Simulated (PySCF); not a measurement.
# Br3Si(SH): NMR shifts and electronic excitations in gas and solvents, part 2 of 2

PySCF 2.14.0. Atoms count from 0.

### Step 7. Shielding tensors: wB97X-D/pcSseg-1 in chloroform

Job settings and geometry (Å):

```
{"job": {"kind": "nmr", "xc": "wB97X-D", "basis": "pcSseg-1", "solvent": "chloroform", "pop": false}, "charge": 0, "multiplicity": 1}
S      1.032130     0.238277    -1.447037
Si    -0.323538    -0.196406     0.125372
Br    -1.420660     1.604496     0.796779
Br    -1.742850    -1.670334    -0.689683
Br     0.699974    -1.060168     1.885306
H      1.755818     1.101620    -0.696242
```

With the program's defaults for keys left out, this is: GIAO wB97X-D/pcSseg-1 NMR shielding, non-relativistic, IEF-PCM chloroform.

Standard output:

```text
coarse grid: 37200 points
cycle   1  E = -8410.1697089980  dE = -3.014e+00  |g| = 1.229e+00  |ddm| = 2.911e+00
cycle   2  E = -8410.2023652230  dE = -3.266e-02  |g| = 6.467e-01  |ddm| = 1.160e+00
cycle   3  E = -8410.2638455099  dE = -6.148e-02  |g| = 1.483e-01  |ddm| = 6.853e-01
cycle   4  E = -8410.2696464878  dE = -5.801e-03  |g| = 3.557e-02  |ddm| = 1.822e-01
cycle   5  E = -8410.2698312993  dE = -1.848e-04  |g| = 4.416e-03  |ddm| = 3.174e-02
cycle   6  E = -8410.2698375062  dE = -6.207e-06  |g| = 1.133e-03  |ddm| = 8.711e-03
final grid: 68272 points
cycle   7  E = -8410.2700796753  dE = -1.074e-06  |g| = 1.760e-03  |ddm| = 3.612e-03
cycle   8  E = -8410.2700798090  dE = -1.336e-07  |g| = 1.416e-03  |ddm| = 2.244e-03
cycle   9  E = -8410.2700799689  dE = -1.599e-07  |g| = 8.005e-05  |ddm| = 9.652e-04
cycle  10  E = -8410.2700799710  dE = -2.150e-09  |g| = 2.995e-05  |ddm| = 1.342e-04
cycle  11  E = -8410.2700799716  dE = -5.512e-10  |g| = 1.223e-05  |ddm| = 9.651e-05
converged SCF energy = -8410.2700799716

GIAO shielding tensors (ppm)
atom      isotropic    diamagn.    paramagn.     s11        s22        s33       span
  0 S      556.244    1056.294    -500.050    394.351    546.734    727.648    333.296
  1 Si     285.595     872.909    -587.314    252.952    300.885    302.949     49.997
  2 Br    2138.719    3124.767    -986.047   1797.644   1905.504   2713.011    915.367
  3 Br    2254.794    3124.049    -869.256   1929.979   2071.585   2762.817    832.838
  4 Br    2139.297    3124.794    -985.497   1798.925   1907.399   2711.566    912.641
  5 H       28.511      27.941       0.570     21.283     25.974     38.275     16.992
```

Run time: 62 s. Hardware: 1 thread, shared host.

Key values: σ S0 556, Si1 285.6, Br2 2178, H5 28.51 ppm (means over like atoms).

### Step 8. Ultraviolet spectrum: CAM-B3LYP/def2-SVPD

Job settings and geometry (Å):

```
{"job": {"kind": "uv", "xc": "CAM-B3LYP", "basis": "def2-SVPD", "dynamic": true, "nstates": 6, "ntriplets": 0}, "charge": 0, "multiplicity": 1}
S      1.032130     0.238277    -1.447037
Si    -0.323538    -0.196406     0.125372
Br    -1.420660     1.604496     0.796779
Br    -1.742850    -1.670334    -0.689683
Br     0.699974    -1.060168     1.885306
H      1.755818     1.101620    -0.696242
```

Method: TDDFT CAM-B3LYP/def2-SVPD, vertical, gas phase, core orbitals frozen in the response.

Standard output:

```text
coarse grid: 37200 points
cycle   1  E = -8410.1005276565  dE = -2.597e+00  |g| = 4.890e-01  |ddm| = 3.489e+00
cycle   2  E = -8410.0820952114  dE =  1.843e-02  |g| = 5.491e-01  |ddm| = 2.278e+00
cycle   3  E = -8410.1727499338  dE = -9.065e-02  |g| = 6.655e-02  |ddm| = 1.286e+00
cycle   4  E = -8410.1735624315  dE = -8.125e-04  |g| = 1.196e-02  |ddm| = 7.928e-02
cycle   5  E = -8410.1736018022  dE = -3.937e-05  |g| = 3.805e-03  |ddm| = 3.533e-02
cycle   6  E = -8410.1736064992  dE = -4.697e-06  |g| = 8.370e-04  |ddm| = 8.360e-03
final grid: 68272 points
cycle   7  E = -8410.1735477894  dE = -1.907e-07  |g| = 7.129e-04  |ddm| = 2.703e-03
cycle   8  E = -8410.1735478274  dE = -3.800e-08  |g| = 6.438e-04  |ddm| = 2.141e-03
cycle   9  E = -8410.1735479280  dE = -1.006e-07  |g| = 3.456e-05  |ddm| = 9.560e-04
cycle  10  E = -8410.1735479285  dE = -4.693e-10  |g| = 2.269e-05  |ddm| = 1.362e-04
converged SCF energy = -8410.1735479285

Static polarisability (au): isotropic 108.576, principal 107.144 108.924 109.662

Singlet excitations
state   eV       nm        f      main configurations
  1   5.4367    228.1   0.00337   H->L 0.84
  2   5.9517    208.3   0.00101   H-1->L 0.92
  3   6.3041    196.7   0.00413   H->L+1 0.50, H-3->L 0.21
  4   6.3195    196.2   0.02554   H-2->L 0.88
  5   6.5567    189.1   0.03586   H-3->L 0.50, H->L+1 0.26
  6   6.6209    187.3   0.05896   H-4->L 0.86
```

Run time: 65 s. Hardware: 1 thread, shared host.

Frontier orbitals and where they lie:

```csv
orbital,eV,atoms
HOMO−3,-10.44,"Br2 32 %, Br4 27 %, Br3 17 %"
HOMO−2,-10.23,"Br3 42 %, Br4 26 %, Br2 24 %"
HOMO−1,-9.90,"Br4 36 %, Br2 35 %, Br3 30 %"
HOMO,-9.40,"S0 62 %, Br2 15 %, Br4 15 %"
LUMO,-0.65,"Br2 23 %, Br4 23 %, Si1 19 %"
LUMO+1,0.43,"S0 26 %, Br3 22 %, Si1 19 %"
LUMO+2,0.65,"S0 26 %, Si1 19 %, Br3 19 %"
```

With each of the 6 states as a Gaussian band of 0.4 eV half-width at 1/e, the curve within the window shown has maxima at 189 nm (ε 4,600) L/(mol cm). Beyond the last state computed it falls off for lack of states. The curve at chosen wavelengths:

(nm, ε (L/mol/cm)): (179, 2117), (182, 3174), (185, 4078), (188, 4574), (191, 4552), (194, 4082), (197, 3344), (201, 2274), (204, 1580), (207, 1045), (210, 671), (213, 432), (216, 294), (219, 220), (222, 184), (225, 167), (228, 154), (231, 141), (234, 125), (238, 100), (241, 80), (244, 62), (247, 46), (250, 32), (253, 22), (256, 15)

Ground-state properties from the same run:

```csv
property,computed
dipole moment (D),0.99
polarisability (Å³),16.09
HOMO–LUMO gap (eV),8.75
−ε(HOMO) (eV),9.40
C6 with itself (au),4115
```

### Step 9. Excited states and response: CAM-B3LYP/def2-SVPD in acetone

Job settings and geometry (Å):

```
{"job": {"kind": "uv", "xc": "CAM-B3LYP", "basis": "def2-SVPD", "solvent": "acetone", "nstates": 6, "ntriplets": 0}, "charge": 0, "multiplicity": 1}
S      1.032130     0.238277    -1.447037
Si    -0.323538    -0.196406     0.125372
Br    -1.420660     1.604496     0.796779
Br    -1.742850    -1.670334    -0.689683
Br     0.699974    -1.060168     1.885306
H      1.755818     1.101620    -0.696242
```

Level: TDDFT CAM-B3LYP/def2-SVPD, vertical, IEF-PCM acetone (non-equilibrium linear response), core orbitals frozen in the response.

Standard output:

```text
coarse grid: 37200 points
cycle   1  E = -8410.1085499020  dE = -2.604e+00  |g| = 4.721e-01  |ddm| = 3.487e+00
cycle   2  E = -8410.1092683531  dE = -7.185e-04  |g| = 4.703e-01  |ddm| = 2.384e+00
cycle   3  E = -8410.1774552842  dE = -6.819e-02  |g| = 5.559e-02  |ddm| = 1.361e+00
cycle   4  E = -8410.1779774964  dE = -5.222e-04  |g| = 1.123e-02  |ddm| = 6.781e-02
cycle   5  E = -8410.1780103505  dE = -3.285e-05  |g| = 3.069e-03  |ddm| = 2.997e-02
cycle   6  E = -8410.1780131471  dE = -2.797e-06  |g| = 6.176e-04  |ddm| = 6.765e-03
final grid: 68272 points
cycle   7  E = -8410.1779545026  dE = -1.595e-07  |g| = 4.564e-04  |ddm| = 2.230e-03
cycle   8  E = -8410.1779545261  dE = -2.348e-08  |g| = 3.759e-04  |ddm| = 1.389e-03
cycle   9  E = -8410.1779545519  dE = -2.583e-08  |g| = 2.629e-05  |ddm| = 5.802e-04
cycle  10  E = -8410.1779545522  dE = -3.565e-10  |g| = 1.808e-05  |ddm| = 1.317e-04
converged SCF energy = -8410.1779545522

Static polarisability (au): isotropic 153.476, principal 151.654 154.260 154.514

Singlet excitations
state   eV       nm        f      main configurations
  1   5.4491    227.5   0.00588   H->L 0.86
  2   6.0148    206.1   0.00128   H-1->L 0.92
  3   6.3577    195.0   0.03815   H-2->L 0.89
  4   6.4307    192.8   0.02756   H-3->L 0.42, H->L+1 0.29
  5   6.6240    187.2   0.02624   H->L+1 0.44, H-3->L 0.30
  6   6.6394    186.7   0.08137   H-4->L 0.84
```

Wall time 61 s (1 thread, shared host).

In short: HOMO -9.26 eV, LUMO -0.52 eV; lowest singlet 5.45 eV.

### Step 10. Excited states and response: CAM-B3LYP/def2-SVPD in chloroform

Job settings and geometry (Å):

```
{"job": {"kind": "uv", "xc": "CAM-B3LYP", "basis": "def2-SVPD", "solvent": "chloroform", "nstates": 6, "ntriplets": 0}, "charge": 0, "multiplicity": 1}
S      1.032130     0.238277    -1.447037
Si    -0.323538    -0.196406     0.125372
Br    -1.420660     1.604496     0.796779
Br    -1.742850    -1.670334    -0.689683
Br     0.699974    -1.060168     1.885306
H      1.755818     1.101620    -0.696242
```

Level: TDDFT CAM-B3LYP/def2-SVPD, vertical, IEF-PCM chloroform (non-equilibrium linear response), core orbitals frozen in the response.

Standard output:

```text
coarse grid: 37200 points
cycle   1  E = -8410.1064888805  dE = -2.602e+00  |g| = 4.763e-01  |ddm| = 3.488e+00
cycle   2  E = -8410.1027790998  dE =  3.710e-03  |g| = 4.893e-01  |ddm| = 2.354e+00
cycle   3  E = -8410.1762183639  dE = -7.344e-02  |g| = 5.814e-02  |ddm| = 1.341e+00
cycle   4  E = -8410.1768030249  dE = -5.847e-04  |g| = 1.122e-02  |ddm| = 6.954e-02
cycle   5  E = -8410.1768362834  dE = -3.326e-05  |g| = 3.181e-03  |ddm| = 3.092e-02
cycle   6  E = -8410.1768392481  dE = -2.965e-06  |g| = 6.576e-04  |ddm| = 7.020e-03
final grid: 68272 points
cycle   7  E = -8410.1767805597  dE = -1.657e-07  |g| = 4.993e-04  |ddm| = 2.282e-03
cycle   8  E = -8410.1767805854  dE = -2.572e-08  |g| = 4.174e-04  |ddm| = 1.516e-03
cycle   9  E = -8410.1767806191  dE = -3.370e-08  |g| = 3.064e-05  |ddm| = 6.444e-04
cycle  10  E = -8410.1767806195  dE = -4.129e-10  |g| = 2.002e-05  |ddm| = 1.378e-04
converged SCF energy = -8410.1767806195

Static polarisability (au): isotropic 139.806, principal 138.054 140.415 140.949

Singlet excitations
state   eV       nm        f      main configurations
  1   5.4416    227.8   0.00592   H->L 0.86
  2   5.9961    206.8   0.00139   H-1->L 0.92
  3   6.3425    195.5   0.03963   H-2->L 0.89
  4   6.3991    193.8   0.02308   H-3->L 0.38, H->L+1 0.33
  5   6.6028    187.8   0.03443   H->L+1 0.41, H-3->L 0.35
  6   6.6253    187.1   0.09017   H-4->L 0.86
```

Run time: 48 s. Hardware: 1 thread, shared host.

This run: HOMO -9.28 eV, LUMO -0.54 eV; lowest singlet 5.44 eV.

### Step 11. Side by side: NMR shifts

Shifts (ppm), with basis size and wall time:

```csv
run,H5,S0,Si1,functions,time
PBE0/pcSseg-1 in acetone,3.26,-57,64.9,176,56 s
PBE0/pcSseg-1 in chloroform,2.98,-54,64.8,176,47 s
PBE0/pcSseg-1 in dimethylsulfoxide,3.31,-58,64.9,176,45 s
WP04/pcSseg-1 in chloroform,2.54,-33,72.9,176,47 s
wB97X-D/pcSseg-1 in chloroform,2.85,-63,67.2,176,62 s
measured,–,–,-50.1,–,–
```

Measured: solution; U. Herzog, Habilitationsschrift, TU Bergakademie Freiberg, 2002/2003.

### Step 12. Comparing the runs: electronic excitations

Excitations and ground-state properties, with basis size and wall time:

```csv
run,lowest singlet (eV),brightest (eV),f,gap (eV),α (Å³),μ (D),functions,time
CAM-B3LYP/def2-SVPD,5.44,6.62,0.059,8.75,16.09,0.99,182,65 s
CAM-B3LYP/def2-SVPD in acetone,5.45,6.64,0.081,8.74,22.74,1.51,182,61 s
CAM-B3LYP/def2-SVPD in chloroform,5.44,6.63,0.090,8.74,20.72,1.35,182,48 s
```

The continuum's effect on the ground state:

```csv
solvent,ε,polarisation energy (Eh),μ (D)
chloroform,4.71,-0.0036,1.35
acetone,20.49,-0.0050,1.51
```

### Step 13. Results

What follows sums up all 2 parts.

| quantity | value |
| --- | --- |
| point group | Cs |
| rotational constants (main isotopes) | 0.68, 0.66, 0.49 GHz |
| ¹H shifts against TMS (PBE0/pcSseg-1, acetone) | 3.26 ppm |
| ³³S shifts against CS2 (PBE0/pcSseg-1, acetone) | -57 ppm |
| ²⁹Si shifts against TMS (PBE0/pcSseg-1, acetone) | 64.9 ppm |
| shieldings of Br (PBE0/pcSseg-1, acetone, a mean where the table joins atoms) | Br2 2146.5 ppm |
| measured, and computed on the same scale | Si1 δ -50.1, 64.9 ppm |
| lowest singlet (CAM-B3LYP/def2-SVPD) | 5.44 eV (228 nm), f = 0.003 |
| brightest single state of those computed | state 6, 6.62 eV, f = 0.059 |
| range of the shift of S0 (PBE0/pcSseg-1 runs) | -58 to -54 ppm |
| range of the lowest singlet | 5.44 to 5.45 eV |

**Reading.** Over 7 steps the energy fell by 0.024 eV; of the close pairs, S0–H5 changed most, 1.328 to 1.354 Å. At PBE0/pcSseg-1: Shielding is most anisotropic at Br2, Br3, Br4 (span 898 ppm, paramagnetic term -978 ppm). The one measured ²⁹Si shift is missed by +115.0 ppm (computed less measured, unscaled). Vibration and temperature are missing from the calculation, so part of the miss against the measured shifts is not the functional's. Beside Br or I the missing spin-orbit coupling can be the larger part. The first singlet state (HOMO→LUMO 0.84) lies at 5.44 eV and is weak; of the 6 states computed, the strongest absorption comes from state 6 at 6.62 eV (the last computed, so partners may be missing). At one level, PBE0/pcSseg-1: Among the atoms with a shift in every run: Across the 3 runs the shift of S0 moves most, between -58 (PBE0/pcSseg-1 in dimethylsulfoxide) and -54 ppm (PBE0/pcSseg-1 in chloroform). The lowest singlet runs from 5.44 eV (CAM-B3LYP/def2-SVPD) to 5.45 eV (CAM-B3LYP/def2-SVPD in acetone), while the orbital gap spans 8.74 to 8.75 eV. The lowest state need not be the same one in every run. The continuum holds electrostatics alone: no hydrogen bonds to the solvent, and the gas-phase geometry is kept. Spin-orbit coupling is left out, which matters for shieldings and couplings at and beside the heavy atoms.
